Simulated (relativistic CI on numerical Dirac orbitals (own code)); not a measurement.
**Ions with 53 electrons, I to Pr⁶⁺: levels along an isoelectronic sequence**

How do the lowest levels of 53-electron ions move as Z rises from 53 to 59? Each ion is run with the same configurations.

The numbers are computed with relativistic CI on numerical Dirac orbitals (own code) version 2 (Dirac-Coulomb-Breit CI, KLI orbitals optimised for each configuration, model QED (radiative potential, 1s self-energy scaled to tabulated hydrogen-like ionisation energies)), except any that are marked as measured or tabulated.

### Step 1. The system

```
electrons      : 53
ions           : I, Xe⁺, Cs²⁺, Ba³⁺, La⁴⁺, Ce⁵⁺, Pr⁶⁺
configurations : [Kr] 4d10 4f5 5s2; [Kr] 4d10 5s2 5p5; [Kr] 4d10 4f 5s2 5p4; [Kr] 4d10 4f4 5s2 6s; [Kr] 4d10 4f3 5s2 6s2; [Kr] 4d10 4f4 5s 6s2
```

### Step 2. I (Z = 53)

Settings of the run:

```ini
atom I  Z=53  charge=0  electrons=53
nucleus A=127  rms_radius_fm=4.7500
hamiltonian dirac-coulomb  breit=on  qed=on  c_scale=1
orbitals kli  potential=per-configuration
slater_scale 1
correlation none
mixing on
configurations
  [Kr] 4d10 4f5 5s2
  [Kr] 4d10 5s2 5p5
  [Kr] 4d10 4f 5s2 5p4
  [Kr] 4d10 4f4 5s2 6s
  [Kr] 4d10 4f3 5s2 6s2
  [Kr] 4d10 4f4 5s 6s2
end
```

Results of the run (chosen fields of its result record, rounded):

```text
{
  "status": "converged",
  "levels [i, E_cm, J2, conf, term, w_term, jj, w_jj, g, tau_s]": [
    [0, 0, 3, "5s2 5p5", "2P*", 1, "5p3/2^3", 1, 1.334, "-"],
    [1, 7790.8293, 1, "5s2 5p5", "2P*", 1, "5p1/2 5p3/2^4", 1, 0.6657, 0.1174],
    [2, 68915.327, 9, "4f 5s2 5p4", "4F*", 0.5895, "4f7/2 5p3/2^2", 0.8304, 1.258, "-"],
    [3, 68921.29, 7, "4f 5s2 5p4", "4F*", 0.5041, "4f5/2 5p3/2^2", 0.7975, 1.165, 0.3241],
    [4, 68931.583, 5, "4f 5s2 5p4", "4F*", 0.3859, "4f5/2 5p3/2^2", 0.8329, 1.01, 0.04595],
    [5, 68936.407, 7, "4f 5s2 5p4", "2F*", 0.5476, "4f7/2 5p3/2^2", 0.7976, 1.147, 0.00874],
    [6, 68974.011, 3, "4f 5s2 5p4", "2D*", 0.3435, "4f5/2 5p3/2^2", 0.7863, 0.8061, 0.04853],
    [7, 68981.693, 5, "4f 5s2 5p4", "4D*", 0.4188, "4f7/2 5p3/2^2", 0.8341, 1.174, 0.02008],
    [8, 68984.509, 11, "4f 5s2 5p4", "4G*", 0.927, "4f7/2 5p3/2^2", 0.8876, 1.26, "-"],
    [9, 68989.241, 9, "4f 5s2 5p4", "2G*", 0.6842, "4f5/2 5p3/2^2", 0.833, 1.111, "-"],
    [10, 69024.371, 1, "4f 5s2 5p4", "4D*", 0.9258, "4f5/2 5p3/2^2", 0.889, 0.04797, 0.03244],
    [11, 69029.559, 3, "4f 5s2 5p4", "2D*", 0.495, "4f7/2 5p3/2^2", 0.7881, 1.012, 0.01263],
    [12, 75883.346, 3, "4f 5s2 5p4", "4F*", 0.6558, "4f5/2 5p1/2 5p3/2^3", 0.9998, 0.6055, 0.04003],
    [13, 75889.134, 5, "4f 5s2 5p4", "4F*", 0.3294, "4f7/2 5p1/2 5p3/2^3", 0.9299, 1.083, 0.0161],
    [14, 75906.833, 9, "4f 5s2 5p4", "4G*", 0.4642, "4f7/2 5p1/2 5p3/2^3", 0.9999, 1.221, 0.1424],
    [15, 75913.033, 7, "4f 5s2 5p4", "4G*", 0.4331, "4f5/2 5p1/2 5p3/2^3", 0.9496, 1.038, "-"],
    [16, 75951.311, 5, "4f 5s2 5p4", "4G*", 0.5013, "4f5/2 5p3/2^2", 0.649, 0.7831, "-"],
    [17, 75951.669, 7, "4f 5s2 5p4", "2G*", 0.2845, "4f7/2 5p3/2^2", 0.6527, 1.135, "-"],
    [18, 75980.602, 7, "4f 5s2 5p4", "4D*", 0.4746, "4f7/2 5p1/2 5p3/2^3", 0.9669, 1.177, "-"],
    [19, 75984.927, 5, "4f 5s2 5p4", "2D*", 0.4525, "4f5/2 5p1/2 5p3/2^3", 0.914, 0.9685, "-"],
    "... 20 more rows left out ..."
  ],
  "lines, the strongest and those to the lowest levels [upper, lower, type, S_au, A_per_s, branching]": [
    [4, 0, "E2", 0.7412, 21.53, 0.9894],
    [5, 0, "E2", 5.25, 114.4, 1],
    [6, 0, "E2", 0.24, 10.49, 0.5092],
    [6, 1, "E2", 0.4213, 10.11, 0.4908],
    [7, 0, "E2", 1.522, 44.37, 0.8907],
    [10, 0, "E2", 0.3513, 30.82, 1],
    [11, 0, "E2", 1.774, 77.86, 0.9835],
    [12, 0, "E2", 0.1307, 9.21, 0.3687],
    [12, 1, "E2", 0.2139, 8.767, 0.3509],
    [13, 1, "E2", 1.94, 53.03, 0.8537]
  ],
  "n_levels_all": 687,
  "total_energy [Ha]": -7106.7691742,
  "configurations [conf, odd, states, E_av_cm, breit_Ha, qed_Ha, corr_Ha]": [
    ["4f5 5s2", 1, 2002, 719883, 5.404, 3.605, "-"],
    ["5s2 5p5", 1, 6, 2598.96, 5.408, 3.605, "-"],
    ["4f 5s2 5p4", 1, 210, 78437.6, 5.408, 3.605, "-"],
    ["4f4 5s2 6s", 0, 2002, 673651, 5.404, 3.606, "-"],
    ["4f3 5s2 6s2", 1, 364, 629581, 5.404, 3.606, "-"],
    ["4f4 5s 6s2", 0, 2002, 896132, 5.403, 3.605, "-"]
  ],
  "radial 4f5 5s2 [Ha, bohr]": {"<r^-3>(4f)": 0.1959, "<r^1>(4f)": 5.1482, "<r^2>(4f)": 35.889, "<r^4>(4f)": 3323.5, "<r^6>(4f)": 576240.0, "F2(4f,4f)": 0.074261, "F4(4f,4f)": 0.044788, "F6(4f,4f)": 0.031778, "zeta(4f)": -8.6661e-05}
}
```

Run time: 1 s. Hardware: 1 thread, shared host.

### Step 3. Xe⁺ (Z = 54)

Changes to the settings of step 2:

```diff
@@ -1,3 +1,3 @@
-atom I  Z=53  charge=0  electrons=53
-nucleus A=127  rms_radius_fm=4.7500
+atom Xe  Z=54  charge=1  electrons=53
+nucleus A=132  rms_radius_fm=4.7859
 hamiltonian dirac-coulomb  breit=on  qed=on  c_scale=1
```

Main fields:

```text
{
  "status": "converged",
  "levels [i, E_cm, J2, conf, term, w_term, jj, w_jj, g, tau_s]": [
    [0, 0, 3, "5s2 5p5", "2P*", 0.9994, "5p3/2^3", 0.9994, 1.334, "-"],
    [1, 10750.842, 1, "5s2 5p5", "2P*", 0.9993, "5p1/2 5p3/2^4", 0.9993, 0.6656, 0.04465],
    [2, 132090.72, 9, "4f 5s2 5p4", "4F*", 0.6308, "4f7/2 5p3/2^2", 0.824, 1.266, "-"],
    [3, 132154.21, 7, "4f 5s2 5p4", "4F*", 0.6389, "4f5/2 5p3/2^2", 0.5848, 1.214, 0.00491],
    [4, 132315.02, 5, "4f 5s2 5p4", "4F*", 0.5299, "4f5/2 5p3/2^2", 0.8872, 1.075, 0.003424],
    [5, 132612.14, 3, "4f 5s2 5p4", "4F*", 0.3775, "4f5/2 5p3/2^2", 0.8493, 0.7899, 0.001044],
    [6, 132718.7, 11, "4f 5s2 5p4", "4G*", 0.9027, "4f7/2 5p3/2^2", 0.9136, 1.255, 655.5],
    [7, 133010.15, 9, "4f 5s2 5p4", "2G*", 0.6662, "4f5/2 5p3/2^2", 0.8453, 1.105, 904.4],
    [8, 133145.58, 1, "4f 5s2 5p4", "4D*", 0.8961, "4f5/2 5p3/2^2", 0.9196, 0.06785, 0.000256],
    [9, 133151.91, 7, "4f 5s2 5p4", "2F*", 0.6029, "4f7/2 5p3/2^2", 0.5856, 1.095, 5.472e-05],
    [10, 133317.59, 5, "4f 5s2 5p4", "2F*", 0.4394, "4f7/2 5p3/2^2", 0.8904, 1.078, 7.238e-05],
    [11, 133435.98, 3, "4f 5s2 5p4", "2D*", 0.5126, "4f7/2 5p3/2^2", 0.8656, 1.002, 8.298e-05],
    [12, 141522.63, 7, "4f 5s2 5p4", "4G*", 0.339, "4f7/2 5p3/2^2", 0.6456, 1.154, 0.0005216],
    [13, 141528.91, 5, "4f 5s2 5p4", "4G*", 0.4656, "4f5/2 5p3/2^2", 0.6433, 0.8412, 0.0007122],
    "... 26 more rows left out ..."
  ],
  "n_levels_all": 687,
  "total_energy [Ha]": -7436.8460907,
  "configurations [conf, odd, states, E_av_cm, breit_Ha, qed_Ha, corr_Ha]": [
    ["4f5 5s2", 1, 2002, 882795, 5.763, 3.846, "-"],
    ["5s2 5p5", 1, 6, 3673.39, 5.77, 3.846, "-"],
    ["4f 5s2 5p4", 1, 210, 144467, 5.769, 3.846, "-"],
    ["4f4 5s2 6s", 0, 2002, 834185, 5.763, 3.846, "-"],
    ["4f3 5s2 6s2", 1, 364, 788107, 5.763, 3.846, "-"],
    ["4f4 5s 6s2", 0, 2002, 1.06648e+06, 5.761, 3.845, "-"]
  ]
}
```

Wall time 0.94 s (1 thread, shared host).

### Step 4. Cs²⁺ (Z = 55)

Changes to the settings of step 3:

```diff
@@ -1,3 +1,3 @@
-atom Xe  Z=54  charge=1  electrons=53
-nucleus A=132  rms_radius_fm=4.7859
+atom Cs  Z=55  charge=2  electrons=53
+nucleus A=133  rms_radius_fm=4.8041
 hamiltonian dirac-coulomb  breit=on  qed=on  c_scale=1
```

Main fields:

```text
{
  "status": "converged",
  "levels [i, E_cm, J2, conf, term, w_term, jj, w_jj, g, tau_s]": [
    [0, 0, 3, "5s2 5p5", "2P*", 0.9946, "5p3/2^3", 0.9946, 1.334, "-"],
    [1, 14001.307, 1, "5s2 5p5", "2P*", 0.9935, "5p1/2 5p3/2^4", 0.9935, 0.6656, 0.02024],
    [2, 173716.5, 7, "4f 5s2 5p4", "4F*", 0.8535, "4f5/2 5p3/2^2", 0.4772, 1.224, 0.001088],
    [3, 173871.05, 9, "4f 5s2 5p4", "4F*", 0.8583, "4f7/2 5p3/2^2", 0.7011, 1.307, "-"],
    [4, 174401.83, 5, "4f 5s2 5p4", "4F*", 0.8082, "4f5/2 5p3/2^2", 0.7813, 1.034, 0.05361],
    [5, 175916.33, 3, "4f 5s2 5p4", "4F*", 0.7701, "4f5/2 5p3/2^2", 0.6089, 0.5226, 0.01014],
    [6, 180470.96, 11, "4f 5s2 5p4", "4G*", 0.8459, "4f7/2 5p3/2^2", 0.9557, 1.245, 1.608],
    [7, 183229.48, 9, "4f 5s2 5p4", "2G*", 0.407, "4f5/2 5p3/2^2", 0.8808, 1.095, 1.753],
    [8, 183672.23, 1, "4f 5s2 5p4", "4D*", 0.8158, "4f5/2 5p3/2^2", 0.9689, 0.1208, 2.317e-05],
    [9, 185769.92, 3, "4f 5s2 5p4", "4D*", 0.5808, "4f7/2 5p3/2^2", 0.7446, 1.146, 1.425e-05],
    [10, 186465.43, 5, "4f 5s2 5p4", "2F*", 0.5879, "4f7/2 5p3/2^2", 0.6938, 1.055, 1.824e-05],
    [11, 188128.34, 7, "4f 5s2 5p4", "4G*", 0.4147, "4f7/2 5p3/2^2", 0.3414, 1.056, 1.285e-05],
    [12, 189842.31, 3, "4f 5s2 5p4", "2D*", 0.5987, "4f5/2 5p1/2 5p3/2^3", 0.675, 0.7805, 0.0002146],
    [13, 190887.35, 7, "4f 5s2 5p4", "4G*", 0.3905, "4f7/2 5p3/2^2", 0.5595, 1.147, 0.0002271],
    "... 26 more rows left out ..."
  ],
  "n_levels_all": 687,
  "total_energy [Ha]": -7775.563727,
  "configurations [conf, odd, states, E_av_cm, breit_Ha, qed_Ha, corr_Ha]": [
    ["4f5 5s2", 1, 2002, 970502, 6.138, 4.098, "-"],
    ["5s2 5p5", 1, 6, 5781.05, 6.149, 4.098, "-"],
    ["4f 5s2 5p4", 1, 210, 195658, 6.147, 4.098, "-"],
    ["4f4 5s2 6s", 0, 2002, 923382, 6.138, 4.098, "-"],
    ["4f3 5s2 6s2", 1, 364, 885423, 6.139, 4.099, "-"],
    ["4f4 5s 6s2", 0, 2002, 1.17684e+06, 6.137, 4.097, "-"]
  ]
}
```

It took 0.93 s on 1 thread, shared host.

(Continued in part 2 of 2.)
